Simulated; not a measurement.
# CoIr (R-3m): single point with PBEsol

Aim: the single point of CoIr with PBEsol.

Program: an electronic-structure code. These are calculated values, not measurements. Logs are shortened: lines on timing, memory, paths and dates and some standing lists are left out, and cuts for length are marked.

## Step 1: The cell of the first run

Symmetry: R-3m, No. 166, trigonal system. The conventional cell has a = 2.648 Å, b = 2.648 Å, c = 12.494 Å, α = 90.00°, β = 90.00°, γ = 120.00°. Around Ir (site symmetry -3m) lie 6 Co at 2.58 Å and 6 Ir at 2.65 Å. Co (site symmetry -3m) has 6 Ir at 2.58 Å and 6 Co at 2.65 Å as nearest neighbours.

The cell comes from a database or a generator and needn't be the stable form of this composition.

## Step 2: Single point, PBEsol, collinear spin, ferromagnetic start (strain_z_fixed_volume = 0)

input.yaml

```yaml
crystal:
  lattice:
    - [1.3242119532, 0.7645341276, 4.1647751762]
    - [-1.3242119532, 0.7645341276, 4.1647751762]
    - [0.0, -1.5290682553, 4.1647751762]
  atoms:
    - { symbol: Ir, position: [0.5, 0.5, 0.5], spin: 0.6 }
    - { symbol: Co, position: [0.0, 0.0, 0.0], spin: 2.0 }
kpoints:
  mp_grid: { grid: [12, 12, 12] }
scf:
  occupations: { method: fermi_dirac, width: 0.05 }
hamiltonian:
  xc: pbesol
  pseudopotentials: { kind: all_electron, lapw: { basis_error: 0.001 } }
magnetization:
  spin_polarized: true
output:
  forces: true
  stress: true
  eigenvalues: true
```

Potentials or basis: all-electron LAPW, scalar-relativistic.

Started as:

```console
dft run input.yaml --threads 2 --pin off --max-ram 6144MiB --backend cpu --events-out ev --progress --plain --runs-dir out
```

The log of the run:

```text
Warning: RAYON_NUM_THREADS=2 ignored (pool sized by the plan → 2); use --threads N
LAPW: plane waves up to 8.882 Å⁻¹, error target 1.0e-3 eV per atom; small_component_spin mean_spin; Co in spheres of 1.259 Å, 17 of its electrons in bands, Dirac shells []; Ir in spheres of 1.324 Å, 41 of its electrons in bands, Dirac shells [] (how accurate: hamiltonian.pseudopotentials.lapw.basis_error, Limitations)
Engine: dft, aarch64-unknown-linux-gnu
Pseudopotentials: kind: all_electron
Pseudopotential: Ir, LAPW, valence charge 41, lapw/all_electron/scalar/gaussian/Ir, Koelling and Harmon's equation, gaussian nucleus
Pseudopotential: Co, LAPW, valence charge 17, lapw/all_electron/scalar/gaussian/Co, Koelling and Harmon's equation, gaussian nucleus
Functional definition: PBEsol
  exchange = pbesol_x
  correlation = pbesol_c
Crystal: 2 atoms, lattice volume = 25.299 Å³
Basis set: ecut = 300.5383488341715 eV, 299 PW (Γ), FFT grids on a1−a3, a2−a3, a3, exchange–correlation at level 2
Bands: 37, of which v1, the nominal top of the filled ones, is band 29 counted from 1 (28 counted from 0)
Symmetry: 12 space group operations
Space group: R-3m (ITA 166), of the structure as read, at distance tolerance 2.9e-5 Å
Magnetic group: BNS 166.97 (UNI 1327), of the structure as read, at distance tolerance 2.9e-5 Å
k-points: 189 of 1728
Non-local potential: Ir, projectors of the file, none
Non-local potential: Co, projectors of the file, none
Initial density: superposition of atomic densities (chi_scale 0.1, normalization cell)
Starting moments: Σ|m| = 2.6 μB on 2 of 2 sites
Initial wavefunctions: plane waves of lowest kinetic energy (no species holds an atomic orbital)
Functional: x = pbesol(κ = 0.804, μ = 0.12345679012345678), c = pbesol(β = 0.046)
iter 1 solved again at ethr=6.84e-4 eV; its pass at ethr=1.00e-1 eV (dr2=3.96e-1 eV) is discarded
SCF iter   1: F=—  HF=-522773.946780 eV  |F-HF|=—  |Δ(HF+E_count)|=         —  Δρ=2.57e-2 (↑2.30e-2 ↓2.57e-2)  dr2=3.97e-1  dr2_m=9.85e-2  M=1.641 μB ∫|m|=1.685 μB  β_m=0.30  ethr=6.84e-4  ⟨swp⟩=2.4  Hψ=89610  notcnv=0
Mixer restart at iter 1: flushing history
preconditioner: auto → Kerker (q_TF=auto, 3.133 Å⁻¹)  [metal: Δε(μ)=0.002 eV  Ē_g=12.567 eV  σ=0.050 eV  W_gap=0.01  n_scr=16 (ndim 8)  ℏωp=31.3 eV  f_vac=0.000  D(μ)=2.55/eV (n_scr^D=28)]
spin=Collinear: Kerker preconditioning applied to the charge; magnetization (m = ρ↑ − ρ↓) channel mixes plain (no charge-response kernel on spin).
SCF iter   2: F=—  HF=-522774.008796 eV  |F-HF|=—  |Δ(HF+E_count)|=   6.20e-2  Δρ=1.62e-2 (↑1.54e-2 ↓1.62e-2)  dr2=1.15e-1  dr2_m=4.58e-2  M=1.650 μB ∫|m|=1.705 μB  β_m=0.47  ethr=6.84e-4  ⟨swp⟩=2.0  Hψ=42356  notcnv=0
SCF iter   3: F=—  HF=-522774.066904 eV  |F-HF|=—  |Δ(HF+E_count)|=   5.81e-2  Δρ=9.85e-3 (↑7.36e-3 ↓9.85e-3)  dr2=9.67e-2  dr2_m=9.79e-3  M=1.559 μB ∫|m|=1.640 μB  β_m=0.46  ethr=1.98e-4  ⟨swp⟩=2.0  Hψ=42032  notcnv=0
iter 4 solved again at ethr=4.87e-6 eV; its pass at ethr=1.67e-4 eV (dr2=2.82e-3 eV) is discarded
SCF iter   4: F=—  HF=-522774.060279 eV  |F-HF|=—  |Δ(HF+E_count)|=   6.62e-3  Δρ=1.99e-3 (↑1.99e-3 ↓1.84e-3)  dr2=2.82e-3  dr2_m=3.44e-4  M=1.557 μB ∫|m|=1.654 μB  β_m=0.47  ethr=4.87e-6  ⟨swp⟩=2.0  Hψ=68312  notcnv=0
SCF iter   5: F=—  HF=-522774.060453 eV  |F-HF|=—  |Δ(HF+E_count)|=         —  Δρ=1.30e-3 (↑1.30e-3 ↓1.16e-3)  dr2=4.53e-3  dr2_m=3.52e-6  M=1.536 μB ∫|m|=1.637 μB  β_m=0.57  ethr=4.86e-6  ⟨swp⟩=2.0  Hψ=39624  notcnv=0
the basis was enlarged: its passes take 1.3 MiB over the memory plan, 2 of 2 planned eigensolver slots
SCF iter   6: F=—  HF=-522774.060293 eV  |F-HF|=—  |Δ(HF+E_count)|=   1.60e-4  Δρ=9.44e-4 (↑9.44e-4 ↓7.29e-4)  dr2=2.16e-3  dr2_m=1.29e-5  M=1.534 μB ∫|m|=1.636 μB  β_m=0.78  ethr=4.86e-6  ⟨swp⟩=2.0  Hψ=39551  notcnv=0
SCF iter   7: F=—  HF=-522774.060045 eV  |F-HF|=—  |Δ(HF+E_count)|=   2.47e-4  Δρ=2.44e-4 (↑2.44e-4 ↓1.10e-4)  dr2=9.39e-5  dr2_m=2.17e-6  M=1.545 μB ∫|m|=1.646 μB  β_m=0.89  ethr=3.72e-6  ⟨swp⟩=2.0  Hψ=39091  notcnv=0
SCF iter   8: F=—  HF=-522774.060051 eV  |F-HF|=—  |Δ(HF+E_count)|=   5.46e-6  Δρ=1.14e-4 (↑5.33e-5 ↓1.14e-4)  dr2=1.63e-5  dr2_m=2.91e-7  M=1.551 μB ∫|m|=1.653 μB  β_m=0.93  ethr=1.62e-7  ⟨swp⟩=2.0  Hψ=39624  notcnv=0
SCF iter   9: F=—  HF=-522774.060048 eV  |F-HF|=—  |Δ(HF+E_count)|=   2.96e-6  Δρ=3.09e-5 (↑9.75e-6 ↓3.09e-5)  dr2=6.44e-7  dr2_m=5.64e-8  M=1.551 μB ∫|m|=1.653 μB  β_m=0.97  ethr=2.82e-8  ⟨swp⟩=2.0  Hψ=39624  notcnv=0
SCF iter  10: F=—  HF=-522774.060048 eV  |F-HF|=—  |Δ(HF+E_count)|=   1.89e-7  Δρ=7.75e-6 (↑6.03e-6 ↓7.75e-6)  dr2=2.78e-8  dr2_m=5.59e-9  M=1.551 μB ∫|m|=1.654 μB  β_m=0.98  ethr=1.11e-9  ⟨swp⟩=2.0  Hψ=39624  notcnv=0
SCF iter  11: F=—  HF=-522774.060048 eV  |F-HF|=—  |Δ(HF+E_count)|=   1.30e-8  Δρ=1.37e-6 (↑1.34e-6 ↓1.37e-6)  dr2=1.22e-9  dr2_m=4.80e-11  M=1.551 μB ∫|m|=1.654 μB  β_m=0.82  ethr=4.80e-11  ⟨swp⟩=2.0  Hψ=39624  notcnv=0
SCF iter  12: F=-522774.060048 eV  HF=-522774.060048 eV  |F-HF|=4.41e-8  |Δ(HF+E_count)|=   6.64e-9  Δρ=3.18e-6 (↑1.93e-6 ↓3.18e-6)  dr2=1.55e-8  dr2_m=1.18e-10  M=1.551 μB ∫|m|=1.654 μB  ethr=6.28e-12 (applied; sched 2.10e-12)  ⟨swp⟩=2.0  Hψ=39624  notcnv=0
SCF 1 converged in 12 iterations: F = -522774.060048 eV  dr2 = 1.55e-8
SCF converged after 12 iterations
Magnetization: 1.5512 μB (29.7756 up, 28.2244 down)
Absolute magnetization: 1.6536 μB (∫|ρ↑−ρ↓|)
Spin contamination: 0.0517 ħ² per cell (⟨S²⟩ above its minimum at these occupations)
Per-site moments (μB) at R_I (Å): [(0.16637472147461096, 1.3242119334583424), (1.4249513683771902, 1.2592716831837245)]
Free energy (F): -522774.060048 eV
Harris-Foulkes:  -522774.060048 eV  (|F-HF|=4.41e-8)
Internal energy: -522774.037739 eV  (E = F + TS)
E sigma→0 (E₀):  -522774.048893 eV
Entropy (-TS):   -0.022308 eV (-11.154 meV/atom)
Fermi energy:    25.738105 eV
--- Per-component energies (eV) ---
  E_band       = -3233.014642
  E_kinetic    = 587063.353173
  E_xc         = -10928.316153
  E_electrostatic = -1098909.074759  (all electrons and nuclei)
  E_smearing   = -0.022308  (= −TS)
  E_closure    = 0.000000  (closes the sum)
  E_atoms      = -522754.976626  (free atoms, spherical and without spin; not in F)
  Σ components = -522774.060048   (vs F -522774.060048, Δ=0.00e0)
  Basis errors (estimates in eV, not in F): energy 2.5e-4 per atom: plane waves 2.0e-4 (1.0e-4 summed), levels above the bands 1.9e-150, relativity 3.5e-8, radial functions 4.9e-5, core shells 8.5e-7; eigenvalues (radial functions only) 2.5e-6; not estimated: angular momenta, meshes, grids; target (lapw.basis_error) 1.0e-3; muffin-tin radii Co 1.259 Å, Ir 1.324 Å
--- Forces (eV/Å), atoms counted from 1 ---
  atom   1  Ir     0.00000000     0.00000000     0.00000000
  atom   2  Co    -0.00000000     0.00000000    -0.00000000
  max |Σ_I F_I| component: 2.10e-30 eV/Å
--- Stress (GPa, compression-positive) ---
       -5.237453      -0.000000       0.000000
       -0.000000      -5.237453      -0.000000
        0.000000      -0.000000      -4.907455
  P = ⅓ Tr σ = -5.1275 GPa (-51.275 kbar)
--- Band table (eV; the first three rows and the last of 378) ---
  k-point 0 ↑: bands = ["-259.3582", "-259.3582", "-259.3336", "-259.3154", "-259.3154", "-69.8464", "-66.9292", "-33.2989", "-33.1659", "-33.1659", "-31.2607", "-31.2435", "-31.2131", "-31.2131", "-31.2100", "-31.2029", "-31.2029", "-23.7247", "-23.4311", "-23.4311", "15.4903", "19.0034", "22.0288", "22.0288", "22.9697", "22.9697", "23.0923", "24.4278", "24.4278", "25.6435", "26.2654", "26.2654", "33.3051", "40.4469", "43.8144", "45.5889", "45.5889"]
  k-point 1 ↑: bands = ["-259.3582", "-259.3582", "-259.3336", "-259.3154", "-259.3154", "-69.8453", "-66.9250", "-33.2975", "-33.1743", "-33.1680", "-31.2603", "-31.2443", "-31.2132", "-31.2130", "-31.2097", "-31.2032", "-31.2029", "-23.7182", "-23.4850", "-23.4439", "15.7788", "19.2040", "21.8500", "22.2372", "22.8099", "23.0385", "23.1521", "24.2829", "24.4648", "24.5422", "26.1673", "27.6310", "33.3353", "40.9702", "43.7015", "44.4047", "45.4179"]
  k-point 2 ↑: bands = ["-259.3582", "-259.3582", "-259.3336", "-259.3154", "-259.3154", "-69.8424", "-66.9138", "-33.2936", "-33.1973", "-33.1737", "-31.2589", "-31.2464", "-31.2135", "-31.2126", "-31.2091", "-31.2039", "-31.2029", "-23.7004", "-23.6308", "-23.4787", "16.5827", "19.7333", "21.4577", "22.2762", "22.7764", "23.2536", "23.2949", "23.5179", "24.1413", "24.6171", "25.9014", "29.2495", "33.5439", "40.8252", "42.8019", "43.9169", "44.8635"]
  k-point 188 ↓: bands = ["-259.3454", "-259.3454", "-259.3190", "-259.2978", "-259.2978", "-68.1529", "-66.8271", "-31.7319", "-31.4692", "-31.4692", "-31.2414", "-31.2248", "-31.1865", "-31.1865", "-31.1862", "-31.1770", "-31.1770", "-23.5949", "-23.3152", "-23.3152", "16.7599", "19.4220", "21.8982", "22.4872", "22.4872", "24.1116", "24.8676", "24.8676", "25.4711", "25.4711", "25.5291", "25.5291", "39.2104", "41.1073", "43.0359", "47.6173", "47.8150"]
```

It took 66 s on 2 threads of Arm Neoverse V2, shared host; peak memory 1.1 GiB.

What came out:

- Free energy: -522774.0600 eV
- Pressure: -5.1 GPa
- Band gap on the k mesh: none (metal or under the smearing width)
- Net moment: 1.55 μB per cell
- Absolute moment: 1.65 μB per cell
- Site moments: Ir +0.17; Co +1.42 μB
